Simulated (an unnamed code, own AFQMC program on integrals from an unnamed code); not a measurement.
# AlGeH₂ (doublet): AFQMC on the coupled-cluster ladder at scale of all distances = 2.009, cc-pVDZ, part 2 of 2

unnamed code, Gaussian basis, and an in-house AFQMC program on its integrals; all values are calculated; cc-pVDZ, frozen cores. Earlier steps stand in the parts before.

### Step 11. CCSD(T) on ROHF

in.yaml

```yaml
crystal:
  periodic: [false, false, false]
  atoms:
    - {symbol: Ge, position_ang: [0.000000, 0.000000, 1.473473]}
    - {symbol: Al, position_ang: [0.000000, 0.000000, -3.577565]}
    - {symbol: H, position_ang: [0.000000, -2.761626, -5.211039]}
    - {symbol: H, position_ang: [0.000000, 2.761626, -5.211039]}
basis:
  gaussian: {orbitals: cc-pVDZ}
magnetization: {spin_polarized: false, initial_magnetization: 1}
correlation: {method: ccsd_t, electrons: outside_noble_gas, hamiltonian_folder: ham}
```

Started as:

```sh
$ dft run in.yaml --threads 1 --pin off --events-out ev --progress --plain --max-ram 1382MiB
```

What it wrote, cut to the lines that bear on the results:

```text
Functional definition: HF
  name "HF"
  cite "Fock, Z. Phys. 61, 126 (1930) doi:10.1007/BF01340294"
  parent pbe
[...]
597 factors; integrals over basis functions are off by at most 3.5e-4 eV
[...]
mean field -63078.11263265 eV, -2318.0778833696 hartree, gradient 2.5e-6 eV, S^2 0.750000; 32 other end points of the search recorded, 0 dependent functions left out
[...]
determinant -63078.11263265 eV, -2318.0778833696 hartree, with singles and doubles -63082.62703088 eV, -2318.2437844445 hartree
determinant -63077.96997400 eV, -2318.0726407610 hartree, with singles and doubles -63082.54587447 eV, -2318.2408020013 hartree
determinant -63077.95296065 eV, -2318.0720155316 hartree, with singles and doubles -63082.53180652 eV, -2318.2402850136 hartree
determinant -63077.08221545 eV, -2318.0400162359 hartree, with singles and doubles -63082.58800631 eV, -2318.2423503179 hartree
[...]
determinant -63075.94743946 eV, -2317.9983139873 hartree, with singles and doubles -63083.62289866 eV, -2318.2803819103 hartree
determinant -63075.93798564 eV, -2317.9979665660 hartree, with singles and doubles -63083.61157652 eV, -2318.2799658295 hartree
unrestricted determinant -63080.68304197 eV, -2318.1723441696 hartree, S^2 2.5717
19 core orbitals not correlated: weight in the atoms' cores, before any rotation towards them, 1.000 or more for the frozen orbitals, at most 0.000 for the correlated occupied ones
reference -63075.93798565 eV, -2317.9979665664 hartree; 5, 4 occupied and 31, 32 virtual orbitals, 597 factors
second order -4.67955371 eV of doubles, -0.06508215 eV of singles
cycle   1  -7.67353110 eV  change    6.0e-5 eV  update   5.9e-5
[...]
cycle   7  -7.67359119 eV  change    2.1e-7 eV  update   2.0e-6
perturbative correction -0.88637009 eV, -0.0325735000 hartree
WARN: the results are in doubt because among natural orbitals full CI differs from the method by +0.286 eV
Total energy: -63084.49794694 eV, -2318.3125393415 hartree
In doubt: among natural orbitals full CI differs from the method by +0.286 eV
```

Wall time 59 s (1 thread of Intel Xeon 6975P-C (Granite Rapids), shared host).

From the report: correlation -8.5600 eV; T1 0.377; largest double amplitude 0.49. The program marks this result as in doubt; its last lines say why.

This run also writes the integrals to the folder ham.

### Step 12. Phaseless AFQMC, CISD trial on ROHF

It reads the integrals that the CCSD(T) run on this determinant wrote.

Started as:

```sh
$ afqmc ham --method phaseless --trial cisd --walkers 60 --populations 1 --least-time 40 --time-step 0.005 --steps-per-block 50 --equilibration-blocks 40 --max-blocks 300 --target-error 0.00072 --factor-cut 1e-05 --start spin_pure --seed 8698 --release-times 0.24,0.51,0.99,1.62,2.4 --release-step 0.03 --release-every 4 --taylor-order 6
```

What it wrote:

```text
orbitals 36  electrons 5 4  factors 215 of 597
reference energy -2317.99796657 Eh
CCSD correlation -0.26980659 Eh in 80 cycles, weight of the determinant in the CISD state 0.2786
energy of the start -2318.267764 Eh
 block  time / (1/Eh)  mean weight  energy / Eh
     1     0.250  1.0001  -2318.260482
     2     0.500  1.0005  -2318.257236
     3     0.750  0.9999  -2318.256905
     4     1.000  0.9995  -2318.257134
     5     1.250  0.9999  -2318.257013
     6     1.500  1.0000  -2318.254570
     7     1.750  0.9995  -2318.255479
     8     2.000  0.9991  -2318.257735
     9     2.250  1.0000  -2318.260767
    10     2.500  0.9996  -2318.260065
    17     4.250  0.9997  -2318.281229
    25     6.250  0.9999  -2318.264489
    33     8.250  0.9998  -2318.274670
    41    10.250  1.0011  -2318.329053
    49    12.250  0.9990  -2318.277600
    57    14.250  0.9999  -2318.283176
    65    16.250  1.0015  -2318.256134
    73    18.250  1.0006  -2318.281070
    81    20.250  1.0004  -2318.270810
    89    22.250  1.0017  -2318.281962
    97    24.250  1.0009  -2318.271543
   105    26.250  1.0014  -2318.280051
   113    28.250  0.9994  -2318.285493
   121    30.250  0.9992  -2318.262048
   129    32.250  1.0028  -2318.282576
   137    34.250  0.9998  -2318.249159
   145    36.250  0.9990  -2318.258978
   153    38.250  0.9996  -2318.267017
   161    40.250  1.0002  -2318.275548
   169    42.250  0.9989  -2318.258717
   177    44.250  1.0003  -2318.270604
   185    46.250  1.0006  -2318.284874
   193    48.250  1.0001  -2318.278981
   201    50.250  1.0013  -2318.263170
   209    52.250  1.0001  -2318.257434
   217    54.250  0.9946  -2318.283135
   225    56.250  1.0009  -2318.261105
   233    58.250  1.0029  -2318.270932
   241    60.250  0.9995  -2318.254487
   249    62.250  1.0005  -2318.273625
   257    64.250  1.0027  -2318.280449
   265    66.250  1.0019  -2318.286732
   273    68.250  1.0019  -2318.290403
   281    70.250  0.9904  -2318.267462
   289    72.250  1.0008  -2318.264677
   297    74.250  1.0006  -2318.260235
   305    76.250  0.9971  -2318.275992
   313    78.250  1.0007  -2318.250489
   321    80.250  1.0018  -2318.268316
   329    82.250  1.0007  -2318.271685
   337    84.250  1.0017  -2318.284907
blocks merged  error / Eh  count
     1  0.000876  300
     2  0.001144  150
     4  0.001485  75
     8  0.001731  37
    16  0.001959  18
    32  0.001995  9
released: time / (1/Eh)  energy / Eh  error  mean overlap
  0.24  -2318.275716  0.002602  0.9894
  0.51  -2318.276731  0.002568  0.9769
  0.99  -2318.275746  0.002573  0.9944
  1.62  -2318.282679  0.002803  0.9697
  2.40  -2318.283888  0.004704  0.9575
energy -2318.271125 +/- 0.001959 Eh
```

Hardware: 1 thread of Intel Xeon 6975P-C (Granite Rapids), shared host.

Energy -63083.3710 ± 0.0533 eV. Caveats: constraint bias not in the error; error above the target; amplitudes from another CCSD root; large difference.

### Step 13. Phaseless AFQMC, single-determinant trial on ROHF

It reads the integrals that the CCSD(T) run on this determinant wrote.

Started as:

```sh
$ afqmc ham --method phaseless --trial hf --walkers 120 --populations 1 --least-time 40 --time-step 0.005 --steps-per-block 20 --equilibration-blocks 160 --max-blocks 600 --target-error 0.00216 --factor-cut 1e-05 --start spin_pure --seed 6766 --taylor-order 6
```

What it wrote:

```text
orbitals 36  electrons 5 4  factors 215 of 597
reference energy -2317.99796657 Eh
CCSD correlation -0.26980659 Eh in 80 cycles, weight of the determinant in the CISD state 0.2786
energy of the start -2317.998004 Eh
 block  time / (1/Eh)  mean weight  energy / Eh
     1     0.100  0.9997  -2318.015585
     2     0.200  1.0004  -2318.031870
     3     0.300  1.0007  -2318.043937
     4     0.400  0.9998  -2318.053977
     5     0.500  1.0001  -2318.064260
     6     0.600  1.0007  -2318.072348
     7     0.700  1.0000  -2318.081257
     8     0.800  0.9995  -2318.093863
     9     0.900  1.0009  -2318.099661
    10     1.000  0.9999  -2318.106305
    20     2.000  0.9997  -2318.133020
    39     3.900  1.0012  -2318.178467
    58     5.800  0.9990  -2318.200035
    77     7.700  0.9993  -2318.232695
    96     9.600  1.0013  -2318.179693
   115    11.500  0.9996  -2318.199856
   134    13.400  1.0020  -2318.200632
   153    15.300  1.0005  -2318.203910
   172    17.200  0.9996  -2318.195805
   191    19.100  1.0001  -2318.241527
   210    21.000  1.0001  -2318.196302
   229    22.900  0.9986  -2318.186586
   248    24.800  1.0001  -2318.206347
   267    26.700  0.9997  -2318.219366
   286    28.600  0.9993  -2318.236984
   305    30.500  1.0007  -2318.201549
   324    32.400  0.9985  -2318.206602
   343    34.300  0.9981  -2318.206306
   362    36.200  1.0008  -2318.208242
   381    38.100  1.0000  -2318.233937
   400    40.000  0.9985  -2318.210379
   419    41.900  1.0001  -2318.184564
   438    43.800  1.0020  -2318.180644
   457    45.700  0.9998  -2318.216322
   476    47.600  1.0028  -2318.259543
   495    49.500  0.9981  -2318.253269
   514    51.400  0.9990  -2318.270414
   533    53.300  1.0016  -2318.237671
   552    55.200  1.0004  -2318.220381
   571    57.100  0.9996  -2318.167927
   590    59.000  0.9999  -2318.169571
   609    60.900  1.0001  -2318.178849
   628    62.800  0.9995  -2318.174120
   647    64.700  1.0018  -2318.179797
   666    66.600  1.0015  -2318.176683
   685    68.500  0.9997  -2318.204723
   704    70.400  0.9905  -2318.205003
   723    72.300  1.0004  -2318.218114
   742    74.200  0.9988  -2318.257955
blocks merged  error / Eh  count
     1  0.001246  600
     2  0.001659  300
     4  0.002207  150
     8  0.002975  75
    16  0.003943  37
    32  0.004905  18
    64  0.005497  9
energy -2318.214330 +/- 0.004905 Eh
```

Hardware: 1 thread of Intel Xeon 6975P-C (Granite Rapids), shared host.

Energy -63081.8255 ± 0.1335 eV. Caveats: constraint bias not in the error; error above the target; amplitudes from another CCSD root; large difference.

### Step 14. All levels side by side

On the UHF determinant, counted from CCSDT(Q) (a yardstick, not exact):

```tsv
level	energy (eV)	from CCSDT(Q) (kcal/mol)	statistical error (kcal/mol)
HF	-63080.6830	+77.51	
MP2	-63082.7160	+30.63	
CCSD	-63083.8437	+4.63	
CCSD(T)	-63083.9350	+2.52	
CCSDT(Q)	-63084.0444	0.00	
Phaseless AFQMC, CISD trial, step 0.005, 60 walkers	-63083.9612	+1.92	0.28
```

On the ROHF determinant, counted from CCSDT(Q) (a yardstick, not exact):

```tsv
level	energy (eV)	from CCSDT(Q) (kcal/mol)	statistical error (kcal/mol)
HF	-63075.9380	+186.86	
MP2	-63080.6826	+77.45	
CCSD	-63083.6116	+9.91	
CCSD(T)	-63084.4979	-10.53	
CCSDT(Q)	-63084.0412	0.00	
Phaseless AFQMC, CISD trial, step 0.005, 60 walkers	-63083.3710	+15.46	1.23
Phaseless AFQMC, single-determinant trial, step 0.005, 120 walkers	-63081.8255	+51.09	3.08
```

The functionals' totals stand on their own zeros and serve differences with other points: PBE -63125.839 eV; r2SCAN -63136.917 eV; PBE0 -63127.748 eV; B3LYP -63140.274 eV; wB97M-V -63134.184 eV; B2PLYP -63123.470 eV.

### Step 15. Outcome

The summary covers parts 1 to 2.

| quantity | value |
| --- | --- |
| CCSD(T) on UHF from CCSDT(Q) | +2.52 kcal/mol |
| Phaseless AFQMC, CISD trial on UHF from CCSDT(Q) | +1.92 ± 0.28 kcal/mol |
| CCSD(T) on ROHF from CCSDT(Q) | -10.53 kcal/mol |
| Phaseless AFQMC, CISD trial on ROHF from CCSDT(Q) | +15.46 ± 1.23 kcal/mol |
| Phaseless AFQMC, single-determinant trial on ROHF from CCSDT(Q) | +51.09 ± 3.08 kcal/mol |

**Reading.** On UHF the phaseless walk with the CISD trial lies +1.92 kcal/mol from CCSDT(Q), 7 times its error bar. On ROHF the phaseless walk with the CISD trial lies +15.46 kcal/mol from CCSDT(Q), 13 times its error bar. A single-determinant trial moves the result by +35.64 kcal/mol. Error bars are statistical and leave out the constraint, the time step and what remains of the start.
